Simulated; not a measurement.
# Mo2N: alloying with W, part 3 of 4

Aim: let W take some of the Mo sites of Mo2N in small ordered cells, and find the energy of mixing, the volume and the gap against composition.

DFT PBEsol, scalar-relativistic, plane waves, PAW. The steps go on from the part before.

## Step 8: 6 of 8 sites taken by W (atoms 1 2 3 5 6 7)

input.yaml reads:

```yaml
crystal:
  lattice:
    - [2.1202685848, -2.1202685848, 3.959946787]
    - [2.1202685848, -2.1202685848, -3.959946787]
    - [4.2405371697, 4.2405371697, 0.0]
  atoms:
    - { symbol: W, position: [0.7639733056, 0.2360266944, 0.5] }
    - { symbol: W, position: [0.2639733056, 0.7360266944, 0.0] }
    - { symbol: W, position: [0.2639733056, 0.2360266944, 0.25] }
    - { symbol: Mo, position: [0.7639733056, 0.7360266944, 0.75] }
    - { symbol: W, position: [0.7360266944, 0.7639733056, 0.25] }
    - { symbol: W, position: [0.2360266944, 0.2639733056, 0.75] }
    - { symbol: W, position: [0.2360266944, 0.7639733056, 0.5] }
    - { symbol: Mo, position: [0.7360266944, 0.2639733056, 0.0] }
    - { symbol: "N", position: [0.5, 0.5, 0.5] }
    - { symbol: "N", position: [0.0, 0.0, 0.0] }
    - { symbol: "N", position: [1.0, 0.5, 0.25] }
    - { symbol: "N", position: [0.5, 1.0, 0.75] }
basis:
  ecutwfc: 420
kpoints:
  mp_grid: { grid: [8, 8, 6] }
hamiltonian:
  xc: pbesol
scf:
  occupations: { method: gaussian, width: 0.1 }
output:
  forces: true
  stress: true
  eigenvalues: true
relax:
  adjacent_minimum: "off"
  f_tol: 0.015
  max_steps: 60
  cell: { stress_tol: 0.15 }
```

Run with:

```bash
dft run input.yaml --threads 2 --pin off --max-ram 5120MiB --backend cpu --events-out ev --progress --plain --runs-dir out
```

Standard output:

```text
Warning: RAYON_NUM_THREADS=2 ignored (pool sized by the plan → 2); use --threads N
Engine: dft, aarch64-unknown-linux-gnu
Pseudopotentials: kind: paw
Pseudopotential: W, paw, valence charge 14, recommended cutoff 420 eV (normal), W.paw
Pseudopotential: Mo, paw, valence charge 14, recommended cutoff 420 eV (normal), Mo.paw
Pseudopotential: N, paw, valence charge 5, recommended cutoff 420 eV (normal), N.paw
Functional definition: PBEsol
  exchange = pbesol_x
  correlation = pbesol_c
Crystal: 12 atoms, lattice volume = 142.417 Å³
Basis set: ecut = 420 eV, 2763 PW (Γ), exchange–correlation on 72×72×90 points (8 copies of the dense FFT grid, shifted against one another)
Bands: 80, of which v1, the nominal top of the filled ones, is band 66 counted from 1 (65 counted from 0)
Symmetry: 2 space group operations
Space group: P-1 (ITA 2), of the structure as read, at distance tolerance 5.2e-5 Å
k-points: 196 of 384
Non-local potential: W, projectors of the file, l = 0: 3, l = 1: 2, l = 2: 2, l = 3: 1
Non-local potential: Mo, projectors of the file, l = 0: 3, l = 1: 2, l = 2: 2, l = 3: 1
Non-local potential: N, projectors of the file, l = 0: 2, l = 1: 2, l = 2: 1
PAW form: soft (Blöchl's): semilocal exchange-correlation on the pseudo side does not see the compensation charge
PAW frozen core: W, regenerated for the run's functional, and the local potential with it (the file was generated under x = pbe(κ = 0.804, μ = 0.2195149727645171), c = pbe(β = 0.06672455060314922))
PAW frozen core: Mo, regenerated for the run's functional, and the local potential with it (the file was generated under x = pbe(κ = 0.804, μ = 0.2195149727645171), c = pbe(β = 0.06672455060314922))
PAW frozen core: N, regenerated for the run's functional, and the local potential with it (the file was generated under x = pbe(κ = 0.804, μ = 0.2195149727645171), c = pbe(β = 0.06672455060314922))
PAW one-centre angular grid: W, 590 points (default); XC on 64 Gauss nodes
PAW one-centre angular grid: Mo, 590 points (default); XC on 64 Gauss nodes
PAW one-centre angular grid: N, 110 points (default); XC on 64 Gauss nodes
Initial density: superposition of atomic densities (neutral atoms: chi_scale 0, normalization atom), corrected by the library's trained network
Initial wavefunctions: pseudopotential atomic-orbital guess
Functional: x = pbesol(κ = 0.804, μ = 0.12345679012345678), c = pbesol(β = 0.046)
SCF iter   1: F=—  HF=-72851.538407 eV  |F-HF|=—  |Δ(HF+E_count)|=         —  Δρ=1.30e-2  dr2=2.13e-1  ethr=1.77e-3  ⟨swp⟩=4.8  Hψ=58461  notcnv=0
preconditioner: auto → Kerker (q_TF=auto, 2.694 Å⁻¹)  [metal: Δε(μ)=0.005 eV  Ē_g=7.814 eV  σ=0.100 eV  W_gap=0.03  n_scr=48 (ndim 8)  ℏωp=25.7 eV  f_vac=0.000  D(μ)=6.84/eV (n_scr^D=64)]
SCF iter   2: F=—  HF=-72851.496647 eV  |F-HF|=—  |Δ(HF+E_count)|=   4.18e-2  Δρ=5.43e-3  dr2=3.72e-2  ethr=1.61e-4  ⟨swp⟩=2.0  Hψ=19188  notcnv=0  defer=1
SCF iter   3: F=—  HF=-72851.488980 eV  |F-HF|=—  |Δ(HF+E_count)|=   7.67e-3  Δρ=1.30e-3  dr2=2.03e-3  ethr=2.82e-5  ⟨swp⟩=2.0  Hψ=21022  notcnv=0  defer=1
SCF iter   4: F=—  HF=-72851.488522 eV  |F-HF|=—  |Δ(HF+E_count)|=   4.58e-4  Δρ=1.93e-4  dr2=5.45e-5  ethr=1.53e-6  ⟨swp⟩=2.0  Hψ=19157  notcnv=0  defer=1
SCF iter   5: F=—  HF=-72851.488535 eV  |F-HF|=—  |Δ(HF+E_count)|=   1.30e-5  Δρ=4.53e-5  dr2=2.75e-6  ethr=4.13e-8  ⟨swp⟩=2.0  Hψ=20992  notcnv=0  defer=1
SCF iter   6: F=—  HF=-72851.488534 eV  |F-HF|=—  |Δ(HF+E_count)|=   6.26e-7  Δρ=8.01e-6  dr2=1.40e-7  ethr=2.08e-9  ⟨swp⟩=2.1  Hψ=21180  notcnv=0  defer=3
SCF iter   7: F=-72851.488534 eV  HF=-72851.488534 eV  |F-HF|=4.06e-9  |Δ(HF+E_count)|=   2.87e-8  Δρ=1.87e-6  dr2=6.10e-9  ethr=7.58e-11  ⟨swp⟩=9.7  Hψ=60186  notcnv=0
SCF 1 converged in 7 iterations: F = -72851.488534 eV  dr2 = 6.10e-9
relax step   1: F+E_penalty+E_count = -72851.48853403 eV  Δ(F+E_penalty+E_count) = +0.000e0 eV  max|allowed force component| = 1.757e-1 eV/Å  Δτ_max = 0.0000 Å  P = -0.157 GPa  Ω = 142.417 Å³  (7 SCF iters, dr2 threshold 1.00e-7 eV, accepted)
[... from here on, the SCF cycles and remarks between the steps are left out, and one step in 2 is shown ...]
relax step   2: F+E_penalty+E_count = -72851.51621902 eV  Δ(F+E_penalty+E_count) = -2.768e-2 eV  max|allowed force component| = 1.577e-1 eV/Å  Δτ_max = 0.0237 Å  P = +0.222 GPa  Ω = 142.342 Å³  energy of the carried Pulay correction = +1.496e-4 eV  (6 SCF iters, dr2 threshold 1.20e-6 eV, accepted)
relax step   4: F+E_penalty+E_count = -72851.53473686 eV  Δ(F+E_penalty+E_count) = -1.852e-2 eV  max|allowed force component| = 8.168e-2 eV/Å  Δτ_max = 0.0282 Å  P = -0.427 GPa  Ω = 142.732 Å³  energy of the carried Pulay correction = -6.283e-4 eV  (8 SCF iters, accepted)
relax step   6: F+E_penalty+E_count = -72851.53737076 eV  Δ(F+E_penalty+E_count) = +3.074e-4 eV  max|allowed force component| = 1.268e-1 eV/Å  Δτ_max = 0.0258 Å  P = +0.655 GPa  Ω = 142.468 Å³  energy of the carried Pulay correction = -1.020e-4 eV  (6 SCF iters, dr2 threshold 7.37e-7 eV, rejected (line search))
relax step   8: F+E_penalty+E_count = -72851.54170310 eV  Δ(F+E_penalty+E_count) = -2.845e-4 eV  max|allowed force component| = 1.443e-2 eV/Å  Δτ_max = 0.0066 Å  P = -0.031 GPa  Ω = 142.665 Å³  energy of the carried Pulay correction = -4.948e-4 eV  (6 SCF iters, dr2 threshold 6.29e-8 eV, accepted)
relax step   9: F+E_penalty+E_count = -72851.54221983 eV  Δ(F+E_penalty+E_count) = -5.167e-4 eV  max|allowed force component| = 1.443e-2 eV/Å  Δτ_max = 0.0000 Å  P = -0.026 GPa  Ω = 142.665 Å³  stress off target by 1.02e-1 GPa  SCF on the basis re-selected at this cell (its energy is not comparable with the rows above)  (7 SCF iters)
[... 1 line left out ...]
SCF converged after 7 iterations
Free energy (F): -72851.542220 eV
Harris-Foulkes:  -72851.542220 eV  (|F-HF|=2.91e-11)
Internal energy: -72851.513912 eV  (E = F + TS)
E sigma→0 (E₀):  -72851.528066 eV
Entropy (-TS):   -0.028308 eV (-2.359 meV/atom)
Fermi energy:    22.487342 eV
--- Per-component energies (eV) ---
  E_band       = -429.269160
  E_kinetic    = 4130.808125
  E_local      = -5586.554763  (includes V_loc(G=0)·N_el)
  E_nonlocal   = 490.098884
  E_hartree    = 1934.852659
  E_xc         = -2200.801795
  E_vxc        = -2201.678178  (∫ρ·V_xc dr)
  E_paw        = -57395.345005  (= ΣΔE_a)
  E_vpaw       = -1131.648728  (= ΣTr[D̂ρ^β])
  E_aug_tail   = 0.000178  (compensation charges beyond the density's cutoff)
  E_ewald      = -14226.433942
  E_core_change = 1.861747  (= ΣΔE_core)
  E_smearing   = -0.028308  (= −TS)
  E_closure    = -0.000000  (closes the sum)
  Σ components = -72851.542220   (vs F -72851.542220, Δ=0.00e0)
--- Forces (eV/Å), atoms counted from 1 ---
  atom   1  W      0.00184333     0.00129674     0.00190003
  atom   2  W     -0.00536501    -0.01030561    -0.00313262
  atom   3  W     -0.01442787    -0.00179240     0.00869163
  atom   4  Mo     0.01081295    -0.00206262    -0.00352432
  atom   5  W     -0.00184333    -0.00129674    -0.00190003
  atom   6  W      0.00536501     0.01030561     0.00313262
  atom   7  W      0.01442787     0.00179240    -0.00869163
  atom   8  Mo    -0.01081295     0.00206262     0.00352432
  atom   9  N      0.00201110    -0.00115225    -0.00056512
  atom  10  N     -0.00631897    -0.00460938     0.00282569
  atom  11  N     -0.00201110     0.00115225     0.00056512
  atom  12  N      0.00631897     0.00460938    -0.00282569
  max |Σ_I F_I| component: 4.34e-19 eV/Å
--- Stress (GPa, compression-positive) ---
       -0.012198      -0.055148       0.007358
       -0.055148      -0.064526       0.012615
        0.007358       0.012615      -0.000790
  P = ⅓ Tr σ = -0.0258 GPa (-0.258 kbar)
--- Band table (eV; the first three rows and the last of 196) ---
[... 4 lines left out ...]
--- Relaxed structure (8 steps of the walk, 6 accepted, 1 SCFs on fresh bases) ---
  F+E_penalty+E_count = -72851.54221983 eV   max|allowed force component| = 1.443e-2 eV/Å   (the final SCF, on the basis selected at the relaxed cell)
  cell:  # Å, volume = 142.6651 Å³
    - [2.1479063406778782, -2.120559512548375, 3.978902186310384]
    - [2.1076174769185436, -2.1097351898778833, -3.951534726774826]
    - [4.252680177781684, 4.227451062610925, 0.01577615665008049]
  atoms:
    - { symbol: W, position: [0.7603906843382024, 0.23304925769432672, 0.49671595808231395] }
    - { symbol: W, position: [0.27584872562354434, 0.7393757912307832, 0.006208347654199218] }
    - { symbol: W, position: [0.25664082477752176, 0.23289107319012978, 0.25426765223788095] }
    - { symbol: Mo, position: [0.7710850274197932, 0.7481432020873845, 0.746372269446242] }
    - { symbol: W, position: [0.7396093156617976, 0.7669507423056733, 0.2532840419176861] }
    - { symbol: W, position: [0.22415127437645546, 0.26062420876921677, 0.7437916523458007] }
    - { symbol: W, position: [0.2433591752224784, 0.7671089268098702, 0.4957323477621191] }
    - { symbol: Mo, position: [0.7289149725802068, 0.2518567979126155, 0.003627730553757858] }
    - { symbol: N, position: [0.5018347156040808, 0.49945665552911617, 0.5023401651899454] }
    - { symbol: N, position: [0.006507372611312626, -0.0016916758810303699, 0.0020557500655182387] }
    - { symbol: N, position: [0.9981652843959193, 0.5005433444708838, 0.2476598348100547] }
    - { symbol: N, position: [0.49349262738868716, 1.0016916758810304, 0.7479442499344816] }
```

It took 14 min on 2 threads of Arm Neoverse V1, shared host; peak memory 1.6 GiB.

The steps of the relaxation:

| step | E - E(step 1) (eV/cell) | largest force component (eV/Å) | pressure (GPa) | volume (Å³) |
| --- | --- | --- | --- | --- |
| 1 | 0.0000 | 0.1757 | -0.16 | 142.42 |
| 2 | -0.0277 | 0.1577 | 0.22 | 142.34 |
| 3 | 0.0291 | 0.5341 | 1.60 | 142.54 |
| 4 | -0.0462 | 0.0817 | -0.43 | 142.73 |
| 5 | -0.0491 | 0.1086 | -0.11 | 142.63 |
| 6 | -0.0488 | 0.1268 | 0.66 | 142.47 |
| 7 | -0.0529 | 0.0271 | 0.01 | 142.63 |
| 8 | -0.0532 | 0.0144 | -0.03 | 142.67 |
| 9 | -0.0537 | 0.0144 | -0.03 | 142.67 |

Step 1 is the start. Step 9 repeats the geometry before it on a plane-wave basis chosen anew for that cell, so its energy need not be comparable with the rows above. Steps 3, 6 were tried and not accepted.

|  | before | after | change |
| --- | --- | --- | --- |
| a (Å) | 4.967 | 4.994 | +0.5 % |
| b (Å) | 4.967 | 4.951 | -0.3 % |
| c (Å) | 5.997 | 5.996 | 0.0 % |
| α (°) | 90.00 | 90.03 | 0.0 % |
| β (°) | 90.00 | 89.56 | -0.5 % |
| γ (°) | 105.73 | 105.78 | 0.0 % |
| volume (Å³/atom) | 11.87 | 11.89 | +0.2 % |
| shortest distance (Å) | 2.091 | 2.082 | -0.4 % |
| space group (0.01 Å) | P-1 | P-1 | same |

The run keeps the 2 symmetry operations of the start, so it could not have lowered the symmetry.

## Step 9: Variant: hubbard.sites [{species: W, l: d, u_eff: 8.0}], hubbard.double_counting amf

input.yaml reads:

```yaml
crystal:
  lattice:
    - [2.1479063407, -2.1205595125, 3.9789021863]
    - [2.1076174769, -2.1097351899, -3.9515347268]
    - [4.2526801778, 4.2274510626, 0.0157761567]
  atoms:
    - { symbol: W, position: [0.7603906843, 0.2330492577, 0.4967159581] }
    - { symbol: W, position: [0.2758487256, 0.7393757912, 0.0062083477] }
    - { symbol: W, position: [0.2566408248, 0.2328910732, 0.2542676522] }
    - { symbol: Mo, position: [0.7710850274, 0.7481432021, 0.7463722694] }
    - { symbol: W, position: [0.7396093157, 0.7669507423, 0.2532840419] }
    - { symbol: W, position: [0.2241512744, 0.2606242088, 0.7437916523] }
    - { symbol: W, position: [0.2433591752, 0.7671089268, 0.4957323478] }
    - { symbol: Mo, position: [0.7289149726, 0.2518567979, 0.0036277306] }
    - { symbol: "N", position: [0.5018347156, 0.4994566555, 0.5023401652] }
    - { symbol: "N", position: [0.0065073726, -0.0016916759, 0.0020557501] }
    - { symbol: "N", position: [0.9981652844, 0.5005433445, 0.2476598348] }
    - { symbol: "N", position: [0.4934926274, 1.0016916759, 0.7479442499] }
basis:
  ecutwfc: 420
kpoints:
  mp_grid: { grid: [8, 8, 6] }
hamiltonian:
  xc: pbesol
  hubbard: { sites: [{ species: W, l: d, u_eff: 8.0 }], double_counting: amf }
scf:
  occupations: { method: gaussian, width: 0.1 }
output:
  forces: true
  eigenvalues: true
  stress: true
```

Run with:

```bash
dft run input.yaml --threads 2 --pin off --max-ram 5120MiB --backend cpu --events-out ev --progress --plain --runs-dir out
```

Standard output (excerpt; [...] marks lines left out):

```text
Warning: RAYON_NUM_THREADS=2 ignored (pool sized by the plan → 2); use --threads N
W: projections on atomic orbitals take those of the free atom [Kr 4d10 4f14] 5s2 5p6 5d4 6s2, of charge +0.00 (hamiltonian.pseudopotentials.projection_atoms); the dataset's partial waves leave at most 6.5e-5 of an orbital's norm unspanned inside its sphere
[...]
  atom   5  W     -0.26940008    -0.19858784    -0.73844400
  atom   6  W      0.28050629     0.30180836    -1.05484298
  atom   7  W      0.23055189     0.04791429    -0.80434054
  atom   8  Mo    -0.05995403    -0.22149610    -0.24241013
[...]
--- Stress (GPa, compression-positive) ---
        3.138577      -0.016021      -0.288251
       -0.016022       5.505966       0.625737
       -0.288250       0.625736       8.451686
  P = ⅓ Tr σ = 5.6987 GPa (56.987 kbar)
--- Band table (eV; the first three rows and the last of 196) ---
[...]
Occupation matrices written to <dir>
```

Wall time 4.9 min (2 threads of Arm Neoverse V1, shared host); peak memory 3 GiB.

| run | ending | energy change | pressure (GPa) | gap (eV) | force (eV/Å) | cycles | time |
| --- | --- | --- | --- | --- | --- | --- | --- |
| step 8 | converged | 0 | 0.0 | 0.00 | 0.02 | - | 14 min |
| variant | converged | -190.3 meV/atom (Hubbard term changed: no physical gain or loss) | 5.7 | 0.00 | 1.13 | 26 | 4.9 min |

Changing the Hubbard U and double counting of the Hubbard term moves the energy by -190.3 meV/atom, and the pressure goes from 0.0 to 5.7 GPa and the largest force goes from 0.02 to 1.13 eV/Å. The U term adds an energy of its own, so the shift says nothing about which run is better.

[end of part 3 of 4]
